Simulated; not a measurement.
**GaMe3 on CdTe (111)**

Aim: for CdTe, adsorb GaMe3 from several starts and take the binding apart.

The COD entry's cell or inner coordinates are ideal or old and differ from later refinements, so a difference from it is no clean test against experiment.

Method: DFT PBE+D3(BJ), scalar-relativistic, plane waves, PAW.

2 further runs of the same task are left out: 2 set aside as unsound or not needed.

## (1) Starting point

It takes space group P3m1 (No. 156, trigonal). The conventional cell has a = 4.608 Å, b = 4.608 Å, c = 20.703 Å, α = 90.00°, β = 90.00°, γ = 120.00°. Around Te (site symmetry 3m) lie 3 Cd at 2.82 Å. Cd (site symmetry 3m) has 4 Te at 2.82 to 3.04 Å as nearest neighbours. Te (site symmetry 3m) is surrounded by 4 Cd at 2.71 to 3.04 Å. Around Cd (site symmetry 3m) lie 3 Te at 2.71 Å.

Coordinates:

```cif
data_structure
_symmetry_space_group_name_H-M 'P 1'
_symmetry_Int_Tables_number 1
_cell_length_a 9.2159
_cell_length_b 9.2159
_cell_length_c 20.7030
_cell_angle_alpha 90.000
_cell_angle_beta 90.000
_cell_angle_gamma 120.000
_cell_volume 1522.77
loop_
_atom_site_label
_atom_site_type_symbol
_atom_site_fract_x
_atom_site_fract_y
_atom_site_fract_z
_atom_site_occupancy
Te1 Te 0.50000 0.00000 0.38642 1
Te2 Te 0.50000 0.50000 0.38642 1
Te3 Te 0.00000 0.00000 0.38642 1
Te4 Te 0.00000 0.50000 0.38642 1
Cd1 Cd 0.16667 0.83333 0.43185 1
Cd2 Cd 0.16667 0.33333 0.43185 1
Cd3 Cd 0.66667 0.83333 0.43185 1
Cd4 Cd 0.66667 0.33333 0.43185 1
Te5 Te 0.66667 0.83333 0.57845 1
Te6 Te 0.66667 0.33333 0.57845 1
Te7 Te 0.16667 0.83333 0.57845 1
Te8 Te 0.16667 0.33333 0.57845 1
Cd5 Cd 0.33333 0.66667 0.60278 1
Cd6 Cd 0.33333 0.16667 0.60278 1
Cd7 Cd 0.83333 0.66667 0.60278 1
Cd8 Cd 0.83333 0.16667 0.60278 1
```

Planes are indexed in the bulk's conventional cell (F-43m (No. 216)), a = 6.517 Å, b = 6.517 Å, c = 6.517 Å, α = 90.00°, β = 90.00°, γ = 90.00°.

It is a (111) slab, 4.7 Å thick as cut, with 16 Å of vacuum, in a 2×2 surface cell; its outer planes are Cd (top) and Te (bottom). An earlier relaxation, lower half held, gave -121882.4377 eV, work function 3.25 eV (top face), 5.66 eV (bottom face), dipole along +c 0.981 e·Å per cell.

## (2) GaMe3, upright, over a top (Cd) site

input.yaml reads:

```yaml
crystal:
  lattice:
    - [9.2158675514, 0.0, 0.0]
    - [-4.6079337757, 7.9811754174, 0.0]
    - [0.0, 0.0, 27.1273527162]
  atoms:
    - { symbol: Te, position: [0.5, 0.0, 0.2949052967] }
    - { symbol: Te, position: [0.5, 0.5, 0.2949052967] }
    - { symbol: Te, position: [0.0, 0.0, 0.2949052967] }
    - { symbol: Te, position: [0.0, 0.5, 0.2949052967] }
    - { symbol: Cd, position: [0.1666666667, 0.8333333333, 0.3295784383] }
    - { symbol: Cd, position: [0.1666666667, 0.3333333333, 0.3295784383] }
    - { symbol: Cd, position: [0.6666666667, 0.8333333333, 0.3295784383] }
    - { symbol: Cd, position: [0.6666666667, 0.3333333333, 0.3295784383] }
    - { symbol: Te, position: [0.6666666667, 0.8333333333, 0.4414603911] }
    - { symbol: Te, position: [0.6666666667, 0.3333333333, 0.4414603911] }
    - { symbol: Te, position: [0.1666666667, 0.8333333333, 0.4414603911] }
    - { symbol: Te, position: [0.1666666667, 0.3333333333, 0.4414603911] }
    - { symbol: Cd, position: [0.3333333333, 0.6666666667, 0.4600286443] }
    - { symbol: Cd, position: [0.3333333333, 0.1666666667, 0.4600286443] }
    - { symbol: Cd, position: [0.8333333333, 0.6666666667, 0.4600286443] }
    - { symbol: Cd, position: [0.8333333333, 0.1666666667, 0.4600286443] }
    - { symbol: Ga, position: [0.4016662476, 0.7800679922, 0.636887037] }
    - { symbol: C, position: [0.5992965279, 0.9324186302, 0.6770863152] }
    - { symbol: H, position: [0.6742496404, 0.8731775569, 0.6840645118] }
    - { symbol: H, position: [0.6740920693, 1.0495441125, 0.6571691487] }
    - { symbol: H, position: [0.5572087216, 0.957412741, 0.7119662392] }
    - { symbol: C, position: [0.1899328911, 0.6168378439, 0.6695477986] }
    - { symbol: H, position: [0.1139186949, 0.6751678027, 0.6761352456] }
    - { symbol: H, position: [0.1218796665, 0.5077110741, 0.6458263538] }
    - { symbol: H, position: [0.2187147687, 0.5786489498, 0.7045272531] }
    - { symbol: C, position: [0.4157847619, 0.7909476895, 0.5640306834] }
    - { symbol: H, position: [0.377230877, 0.8781499162, 0.5507083367] }
    - { symbol: H, position: [0.5445641524, 0.8339065098, 0.5528058506] }
    - { symbol: H, position: [0.3333333333, 0.6666666667, 0.5488688649] }
basis:
  ecutwfc: 420
kpoints:
  mp_grid: { grid: [2, 2, 1] }
hamiltonian:
  xc: pbe
  dispersion: d3bj
scf:
  occupations: { method: gaussian, width: 0.05 }
output:
  forces: true
  eigenvalues: true
relax:
  adjacent_minimum: "off"
  f_tol: 0.04
  max_steps: 100
  constraints: [{ sites: [0, 1, 2, 3, 4, 5, 6, 7] }]
efield:
  axis: 3
  dipole_correction: true
  ramp_width: 0.04
```

Started as:

```sh
$ dft run input.yaml --threads 4 --pin off --max-ram 12288MiB --backend cpu --events-out ev --progress --plain --runs-dir out
```

The log of the run:

```text
Warning: RAYON_NUM_THREADS=4 ignored (pool sized by the plan → 4); use --threads N
Engine: dft, x86_64-unknown-linux-gnu
Pseudopotentials: kind: paw
Pseudopotential: Te, paw, valence charge 16, recommended cutoff 420 eV (normal), Te.paw
Pseudopotential: Cd, paw, valence charge 20, recommended cutoff 420 eV (normal), Cd.paw
Pseudopotential: Ga, paw, valence charge 13, recommended cutoff 420 eV (normal), Ga.paw
Pseudopotential: C, paw, valence charge 4, recommended cutoff 420 eV (normal), C.paw
Pseudopotential: H, paw, valence charge 1, recommended cutoff 420 eV (normal), H.paw
Functional definition: PBE
  parameter kappa = 0.804
  parameter beta = 0.06672455060314922
  exchange = pbe_x(kappa = kappa, mu = beta*pi^2/3)
  correlation = pbe_c(beta = beta)
Crystal: 29 atoms, lattice volume = 1995.311 Å³
Basis set: ecut = 420 eV, 39019 PW (Γ), exchange–correlation on 128×128×384 points (8 copies of the dense FFT grid, shifted against one another)
Bands: 194, of which v1, the nominal top of the filled ones, is band 161 counted from 1 (160 counted from 0)
Symmetry: 1 space group operations
Space group: P1 (ITA 1), of the structure as read, at distance tolerance 1.3e-4 Å
k-points: 4
Non-local potential: Te, projectors of the file, l = 0: 2, l = 1: 2, l = 2: 2, l = 3: 2
Non-local potential: Cd, projectors of the file, l = 0: 3, l = 1: 2, l = 2: 2, l = 3: 1
Non-local potential: Ga, projectors of the file, l = 0: 2, l = 1: 2, l = 2: 3, l = 3: 1
Non-local potential: C, projectors of the file, l = 0: 2, l = 1: 2, l = 2: 1
Non-local potential: H, projectors of the file, l = 0: 2, l = 1: 1
PAW form: soft (Blöchl's): semilocal exchange-correlation on the pseudo side does not see the compensation charge
PAW one-centre angular grid: Te, 590 points (default); XC on 64 Gauss nodes
PAW one-centre angular grid: Cd, 590 points (default); XC on 64 Gauss nodes
PAW one-centre angular grid: Ga, 590 points (default); XC on 64 Gauss nodes
PAW one-centre angular grid: C, 110 points (default); XC on 64 Gauss nodes
PAW one-centre angular grid: H, 110 points (default); XC on 64 Gauss nodes
Initial density: superposition of atomic densities (neutral atoms: chi_scale 0, normalization atom), corrected by the library's trained network
Initial wavefunctions: pseudopotential atomic-orbital guess
Functional: x = pbe(κ = 0.804, μ = 0.2195149727645171), c = pbe(β = 0.06672455060314922)
SCF iter   1: F=—  HF=-126562.889639 eV  |F-HF|=—  |Δ(HF+E_count)|=         —  Δρ=1.77e-3  dr2=4.69e-1  ethr=1.77e-3  p=0.774 e·Å  D=7.02e-2 V/Å  ΔV_dip=-1.91 eV  dr2_dipole=1.55e-1  V_vac-E_F(+/−)=3.61/5.51 eV  ⟨swp⟩=8.0  Hψ=3432  notcnv=0  defer=60
efield: sawtooth ramp at fractional position 0.9834 (placed from the atoms, in the widest stretch of the axis that holds none; the zero of the levels goes with the place), width 0.0400; the density the first Hamiltonian is built on has a dipole p = 0.774 e·Å; the dipole correction subtracts the counter field D = 7.02e-2 V/Å, which shifts the + side's vacuum level by -1.91 eV against the − side's; the planar-averaged density in the ramp window peaks in size at 2.1e-5 e/Å³
preconditioner: auto → LDOS  [insulator: Δε(μ)=0.087 eV  Ē_g=10.903 eV  σ=0.050 eV  W_gap=0.77  n_scr=250 (ndim 8)  ℏωp=11.1 eV  f_vac=0.649  D(μ)=7.40/eV (n_scr^D=12)  ε∞_Penn≈2.0  β→1.0]
SCF iter   2: F=—  HF=-126562.923927 eV  |F-HF|=—  |Δ(HF+E_count)|=   3.43e-2  Δρ=2.14e-3  dr2=2.31e-1  ethr=1.46e-4  p=1.209 e·Å  D=1.10e-1 V/Å  ΔV_dip=-2.97 eV  dr2_dipole=3.49e-2  V_vac-E_F(+/−)=2.70/5.67 eV  ⟨swp⟩=3.0  Hψ=1272  notcnv=0  defer=101
SCF iter   3: F=—  HF=-126562.885970 eV  |F-HF|=—  |Δ(HF+E_count)|=   3.80e-2  Δρ=9.65e-4  dr2=8.36e-2  ethr=7.18e-5  p=1.133 e·Å  D=1.03e-1 V/Å  ΔV_dip=-2.79 eV  dr2_dipole=1.56e-2  V_vac-E_F(+/−)=2.87/5.66 eV  ⟨swp⟩=3.0  Hψ=1086  notcnv=0  defer=101
SCF iter   4: F=—  HF=-126562.874989 eV  |F-HF|=—  |Δ(HF+E_count)|=   1.10e-2  Δρ=2.05e-4  dr2=3.52e-3  ethr=2.60e-5  p=1.093 e·Å  D=9.91e-2 V/Å  ΔV_dip=-2.69 eV  dr2_dipole=1.37e-4  V_vac-E_F(+/−)=2.96/5.65 eV  ⟨swp⟩=2.0  Hψ=1173  notcnv=0  defer=101
SCF iter   5: F=—  HF=-126562.876628 eV  |F-HF|=—  |Δ(HF+E_count)|=   1.64e-3  Δρ=1.59e-4  dr2=2.08e-3  ethr=1.09e-6  p=1.120 e·Å  D=1.02e-1 V/Å  ΔV_dip=-2.76 eV  dr2_dipole=1.13e-4  V_vac-E_F(+/−)=2.90/5.66 eV  ⟨swp⟩=2.0  Hψ=1047  notcnv=0  defer=101
SCF iter   6: F=—  HF=-126562.876403 eV  |F-HF|=—  |Δ(HF+E_count)|=   2.25e-4  Δρ=5.63e-5  dr2=6.77e-4  ethr=6.46e-7  p=1.116 e·Å  D=1.01e-1 V/Å  ΔV_dip=-2.75 eV  dr2_dipole=1.20e-4  V_vac-E_F(+/−)=2.92/5.66 eV  ⟨swp⟩=2.0  Hψ=980  notcnv=0  defer=101
SCF iter   7: F=—  HF=-126562.876380 eV  |F-HF|=—  |Δ(HF+E_count)|=   2.34e-5  Δρ=3.37e-5  dr2=9.05e-5  ethr=2.10e-7  p=1.117 e·Å  D=1.01e-1 V/Å  ΔV_dip=-2.75 eV  dr2_dipole=1.18e-5  V_vac-E_F(+/−)=2.91/5.66 eV  ⟨swp⟩=1.5  Hψ=742  notcnv=0  defer=101
SCF iter   8: F=—  HF=-126562.876381 eV  |F-HF|=—  |Δ(HF+E_count)|=   7.84e-7  Δρ=2.03e-5  dr2=6.12e-5  ethr=1.24e-8  p=1.118 e·Å  D=1.01e-1 V/Å  ΔV_dip=-2.75 eV  dr2_dipole=1.05e-5  V_vac-E_F(+/−)=2.92/5.66 eV  ⟨swp⟩=29.0  Hψ=4521  notcnv=0
SCF iter   9: F=-126562.876373 eV  HF=-126562.876379 eV  |F-HF|=5.37e-6  |Δ(HF+E_count)|=   2.02e-6  Δρ=8.70e-6  dr2=6.66e-6  ethr=1.24e-8  p=1.117 e·Å  D=1.01e-1 V/Å  ΔV_dip=-2.75 eV  dr2_dipole=6.15e-9  V_vac-E_F(+/−)=2.92/5.66 eV  ⟨swp⟩=7.5  Hψ=2673  notcnv=0
SCF 1 converged in 9 iterations: F = -126562.876373 eV  dr2 = 6.66e-6
relax step   1: F+E_penalty+E_count = -126562.87637317 eV  Δ(F+E_penalty+E_count) = +0.000e0 eV  max|allowed force component| = 5.497e-1 eV/Å  Δτ_max = 0.0000 Å  (9 SCF iters, dr2 threshold 4.00e-5 eV, accepted)
[... from here on, the SCF cycles and remarks between the steps are left out, and one step in 5 is shown ...]
relax step   2: F+E_penalty+E_count = -126562.93338076 eV  Δ(F+E_penalty+E_count) = -5.701e-2 eV  max|allowed force component| = 2.766e-1 eV/Å  Δτ_max = 0.1936 Å  (7 SCF iters, dr2 threshold 1.89e-5 eV, accepted)
relax step   5: F+E_penalty+E_count = -126562.96761395 eV  Δ(F+E_penalty+E_count) = -8.922e-3 eV  max|allowed force component| = 1.199e-1 eV/Å  Δτ_max = 0.1812 Å  (12 SCF iters, accepted)
relax step  10: F+E_penalty+E_count = -126563.01378114 eV  Δ(F+E_penalty+E_count) = -2.608e-2 eV  max|allowed force component| = 7.941e-2 eV/Å  Δτ_max = 0.1953 Å  (9 SCF iters, dr2 threshold 4.58e-6 eV, accepted)
relax step  15: F+E_penalty+E_count = -126563.83834637 eV  Δ(F+E_penalty+E_count) = -1.883e-1 eV  max|allowed force component| = 2.025e-1 eV/Å  Δτ_max = 0.1948 Å  (6 SCF iters, dr2 threshold 4.87e-5 eV, accepted)
relax step  20: F+E_penalty+E_count = -126564.09219783 eV  Δ(F+E_penalty+E_count) = -1.547e-2 eV  max|allowed force component| = 8.643e-2 eV/Å  Δτ_max = 0.1598 Å  (9 SCF iters, accepted)
relax step  25: F+E_penalty+E_count = -126564.22388877 eV  Δ(F+E_penalty+E_count) = -3.973e-2 eV  max|allowed force component| = 5.847e-2 eV/Å  Δτ_max = 0.1947 Å  (7 SCF iters, dr2 threshold 3.71e-6 eV, accepted)
relax step  30: F+E_penalty+E_count = -126564.29817260 eV  Δ(F+E_penalty+E_count) = -4.214e-3 eV  max|allowed force component| = 7.824e-2 eV/Å  Δτ_max = 0.1657 Å  (8 SCF iters, dr2 threshold 2.03e-6 eV, accepted)
relax step  35: F+E_penalty+E_count = -126564.32698795 eV  Δ(F+E_penalty+E_count) = -3.464e-3 eV  max|allowed force component| = 1.097e-1 eV/Å  Δτ_max = 0.1954 Å  (8 SCF iters, dr2 threshold 8.23e-6 eV, accepted)
relax step  40: F+E_penalty+E_count = -126564.34364298 eV  Δ(F+E_penalty+E_count) = -3.489e-3 eV  max|allowed force component| = 7.519e-2 eV/Å  Δτ_max = 0.1925 Å  (9 SCF iters, dr2 threshold 3.39e-6 eV, accepted)
relax step  45: F+E_penalty+E_count = -126564.37895910 eV  Δ(F+E_penalty+E_count) = -8.438e-3 eV  max|allowed force component| = 1.876e-1 eV/Å  Δτ_max = 0.1945 Å  (7 SCF iters, dr2 threshold 1.43e-5 eV, accepted)
relax step  50: F+E_penalty+E_count = -126564.45289096 eV  Δ(F+E_penalty+E_count) = -2.019e-2 eV  max|allowed force component| = 1.414e-1 eV/Å  Δτ_max = 0.1976 Å  (6 SCF iters, dr2 threshold 4.53e-5 eV, accepted)
relax step  55: F+E_penalty+E_count = -126564.54495970 eV  Δ(F+E_penalty+E_count) = -2.062e-2 eV  max|allowed force component| = 1.663e-1 eV/Å  Δτ_max = 0.1978 Å  (7 SCF iters, dr2 threshold 2.32e-5 eV, accepted)
relax step  60: F+E_penalty+E_count = -126564.63543656 eV  Δ(F+E_penalty+E_count) = -1.454e-2 eV  max|allowed force component| = 2.873e-1 eV/Å  Δτ_max = 0.1955 Å  (6 SCF iters, dr2 threshold 1.00e-4 eV, accepted)
relax step  65: F+E_penalty+E_count = -126564.70372410 eV  Δ(F+E_penalty+E_count) = -1.423e-2 eV  max|allowed force component| = 1.841e-1 eV/Å  Δτ_max = 0.1959 Å  (7 SCF iters, dr2 threshold 5.88e-5 eV, accepted)
relax step  70: F+E_penalty+E_count = -126564.73260350 eV  Δ(F+E_penalty+E_count) = -1.234e-3 eV  max|allowed force component| = 4.970e-2 eV/Å  Δτ_max = 0.0511 Å  (9 SCF iters, accepted)
relax step  72: F+E_penalty+E_count = -126564.73348932 eV  Δ(F+E_penalty+E_count) = -2.727e-4 eV  max|allowed force component| = 1.033e-2 eV/Å  Δτ_max = 0.0461 Å  (9 SCF iters, accepted)
SCF converged after 9 iterations
Free energy (F): -126564.733489 eV
Harris-Foulkes:  -126564.733489 eV  (|F-HF|=1.16e-10)
Internal energy: -126564.733489 eV  (E = F + TS)
E sigma→0 (E₀):  -126564.733489 eV
Fermi energy:    -1.073490 eV
Dipole field:    D = -0.010710 V/Å  (p = -0.118096 e·Å, saw-weighted, corrected)
Work function:   Φ+ = 5.0197 eV   Φ− = 4.7292 eV
Levels:          The Fermi level and band energies are counted from a zero that moves with the ramp; work functions are not
--- Per-component energies (eV) ---
  E_band       = -9257.112374
  E_kinetic    = 5990.674411
  E_local      = -357369.557164  (includes V_loc(G=0)·N_el)
  E_nonlocal   = -1695.649715
  E_hartree    = 177284.223744
  E_xc         = -2699.967717
  E_vxc        = -2943.102207  (∫ρ·V_xc dr)
  E_paw        = -72255.549463  (= ΣΔE_a)
  E_vpaw       = -7796.973831  (= ΣTr[D̂ρ^β])
  E_aug_tail   = -0.013729  (compensation charges beyond the density's cutoff)
  E_efield     = 0.000632  (sawtooth field / dipole correction)
  E_vefield    = -10.935386  (∫n·V_field dr)
  E_ewald      = 124186.145784
  E_disp       = -5.040272  (pairwise vdW)
  E_smearing   = -0.000000  (= −TS)
  E_closure    = -0.000000  (closes the sum)
  Σ components = -126564.733489   (vs F -126564.733489, Δ=0.00e0)
--- Forces (eV/Å), atoms counted from 1 ---
  atom   1  Te    -0.03292113     0.04678728     0.00150946
  atom   2  Te    -0.03054986    -0.00129013     0.01836163
  atom   3  Te    -0.03454614     0.03116651     0.03276775
  atom   4  Te    -0.05919710     0.01574626    -0.01534947
  atom   5  Cd     0.02109220    -0.03545050    -0.06142196
  atom   6  Cd    -0.01088911    -0.03492667    -0.02821381
  atom   7  Cd     0.02639619     0.01076138     0.04693485
  atom   8  Cd     0.11761351    -0.03211729     0.01391026
  atom   9  Te    -0.00297812     0.00130150    -0.00202274
  atom  10  Te     0.00054039     0.00630195     0.00002517
  atom  11  Te     0.00175753    -0.01032601    -0.00690480
  atom  12  Te     0.00105589    -0.00146598    -0.00408333
  atom  13  Cd     0.00002982     0.00342591     0.00126282
  atom  14  Cd    -0.00114597     0.00365118     0.00119836
  atom  15  Cd     0.00216870    -0.00356196     0.00142551
  atom  16  Cd     0.00134717    -0.00333249    -0.00040992
  atom  17  Ga    -0.00133695     0.00303346    -0.00531353
  atom  18  C     -0.00058970     0.00402822     0.00241442
  atom  19  H      0.00301372    -0.00011329     0.00424968
  atom  20  H      0.00354575    -0.00167831    -0.00270221
  atom  21  H      0.00073689    -0.00203730    -0.00091688
  atom  22  C      0.00266735    -0.00627235    -0.00513091
  atom  23  H     -0.00166787     0.00470571    -0.00281940
  atom  24  H     -0.00023467     0.00386358     0.00164380
  atom  25  H     -0.00361385     0.00072831     0.00824890
  atom  26  C     -0.00965279     0.00208418    -0.00043902
  atom  27  H     -0.00252739    -0.00284746    -0.00300201
  atom  28  H      0.00898017     0.00041495    -0.00392151
  atom  29  H      0.00090260    -0.00258516     0.00869610
  max |Σ_I F_I| component: 4.51e-6 eV/Å
--- Band table (eV) ---
[... 4 lines left out ...]
--- Relaxed structure (72 steps of the walk, 72 accepted, 0 SCFs on fresh bases) ---
  F+E_penalty+E_count = -126564.73348932 eV   max|allowed force component| = 1.033e-2 eV/Å
  atoms:
    - { symbol: Te, position: [0.5, 0.0, 0.2949052967] }
    - { symbol: Te, position: [0.5, 0.5000000000000001, 0.2949052967] }
    - { symbol: Te, position: [0.0, 0.0, 0.2949052967] }
    - { symbol: Te, position: [5.551115123125783e-17, 0.5000000000000001, 0.2949052967] }
    - { symbol: Cd, position: [0.16666666670000005, 0.8333333333000001, 0.3295784383] }
    - { symbol: Cd, position: [0.1666666667, 0.3333333333, 0.3295784383] }
    - { symbol: Cd, position: [0.6666666667000001, 0.8333333333000001, 0.3295784383] }
    - { symbol: Cd, position: [0.6666666667, 0.3333333333, 0.3295784383] }
    - { symbol: Te, position: [0.7504541262436055, 0.7519849004272213, 0.44096531926359056] }
    - { symbol: Te, position: [0.7537521107475921, 0.25025391273158043, 0.440015058778] }
    - { symbol: Te, position: [0.2543544045425461, 0.7437209524518781, 0.43435736061023195] }
    - { symbol: Te, position: [0.2510314034933053, 0.2434306026312847, 0.44151899673864275] }
    - { symbol: Cd, position: [0.42343964650357635, 0.5709204229763051, 0.4040573903354674] }
    - { symbol: Cd, position: [0.4218644175283467, 0.08277066633499976, 0.40569811728446414] }
    - { symbol: Cd, position: [0.9143282972337065, 0.5826604250555598, 0.40645724016908746] }
    - { symbol: Cd, position: [0.9207961982204486, 0.08294615560071257, 0.4046983541285955] }
    - { symbol: Ga, position: [0.24569882631790024, 0.7509191630020614, 0.545573475549785] }
    - { symbol: C, position: [0.46972144032530544, 0.9546035597851976, 0.5528763941609196] }
    - { symbol: H, position: [0.5022250141594378, 0.9767521126633534, 0.5922475064902263] }
    - { symbol: H, position: [0.5681386384986797, 0.940527672476562, 0.5344718795055018] }
    - { symbol: H, position: [0.47180068734025316, 1.0667617729252785, 0.5382774221425775] }
    - { symbol: C, position: [0.04157832375689535, 0.7718178798515496, 0.5501742952214701] }
    - { symbol: H, position: [0.05624914656660174, 0.8815331256388977, 0.5298949355389158] }
    - { symbol: H, position: [-0.06999545263358553, 0.6594406105930327, 0.5363025341837928] }
    - { symbol: H, position: [0.018130035672515366, 0.787979855348392, 0.5889990264140738] }
    - { symbol: C, position: [0.22328312762166003, 0.5255436025430659, 0.5519551123329378] }
    - { symbol: H, position: [0.11279619427300698, 0.4293360238413683, 0.5322300516530426] }
    - { symbol: H, position: [0.33461790067044783, 0.5236211653187993, 0.5384928418505381] }
    - { symbol: H, position: [0.20747724090304692, 0.4898136280406306, 0.5911283435393374] }
```

It took 21 min on 4 threads of Intel Xeon 6975P-C (Granite Rapids), shared host; peak memory 6.3 GiB.

Relaxation path:

```csv
step,energy from step 1 (eV/cell),largest force component (eV/Å)
1,0.0000,0.5497
2,-0.0570,0.2766
3,-0.0737,0.1076
4,-0.0823,0.0559
5,-0.0912,0.1199
6,-0.0955,0.1119
7,-0.0999,0.0776
8,-0.1022,0.0519
9,-0.1113,0.1012
10,-0.1374,0.0794
11,-0.1943,0.1651
12,-0.3108,0.2988
13,-0.5051,0.4065
14,-0.7737,0.2994
15,-0.9620,0.2025
16,-1.0886,0.1344
17,-1.1623,0.0830
18,-1.1913,0.0646
19,-1.2004,0.0480
20,-1.2158,0.0864
21,-1.2268,0.0659
22,-1.2466,0.0757
23,-1.2734,0.0631
24,-1.3078,0.0731
25,-1.3475,0.0585
26,-1.3791,0.0507
27,-1.4030,0.0335
28,-1.4030,0.0336
29,-1.4176,0.0451
30,-1.4218,0.0782
31,-1.4297,0.0517
32,-1.4366,0.0432
33,-1.4427,0.0695
34,-1.4472,0.0907
35,-1.4506,0.1097
36,-1.4537,0.1398
37,-1.4558,0.1553
38,-1.4600,0.1047
39,-1.4638,0.0863
40,-1.4673,0.0752
41,-1.4720,0.0902
42,-1.4785,0.1118
43,-1.4862,0.0953
44,-1.4941,0.1404
45,-1.5026,0.1876
46,-1.5119,0.3276
47,-1.5218,0.3982
48,-1.5363,0.3903
49,-1.5563,0.2883
50,-1.5765,0.1414
51,-1.5948,0.0965
52,-1.6084,0.2163
53,-1.6300,0.1635
54,-1.6480,0.2014
55,-1.6686,0.1663
56,-1.6897,0.2066
57,-1.7098,0.2782
58,-1.7278,0.3358
59,-1.7445,0.3263
60,-1.7591,0.2873
61,-1.7748,0.2430
62,-1.7878,0.2698
63,-1.8007,0.2922
64,-1.8131,0.2662
65,-1.8274,0.1841
66,-1.8385,0.0701
67,-1.8468,0.0954
68,-1.8526,0.0546
69,-1.8550,0.0627
70,-1.8562,0.0497
71,-1.8568,0.0156
72,-1.8571,0.0103
```

Step 1 is the start.

A dipole layer in the vacuum cancels the field that periodic copies would set up if the slab's two faces differ.

Atoms 1, 2, 3, 4, 5, 6, 7, 8, counted from 1, stay fixed.

From the log: gap on the mesh 1.28 eV; ionisation potential 5.66 eV (top face), 5.37 eV (bottom face); electron affinity 4.38 eV (top face), 4.09 eV (bottom face); dipole along +c -0.118 e·Å per cell.

[end of part 1 of 3]
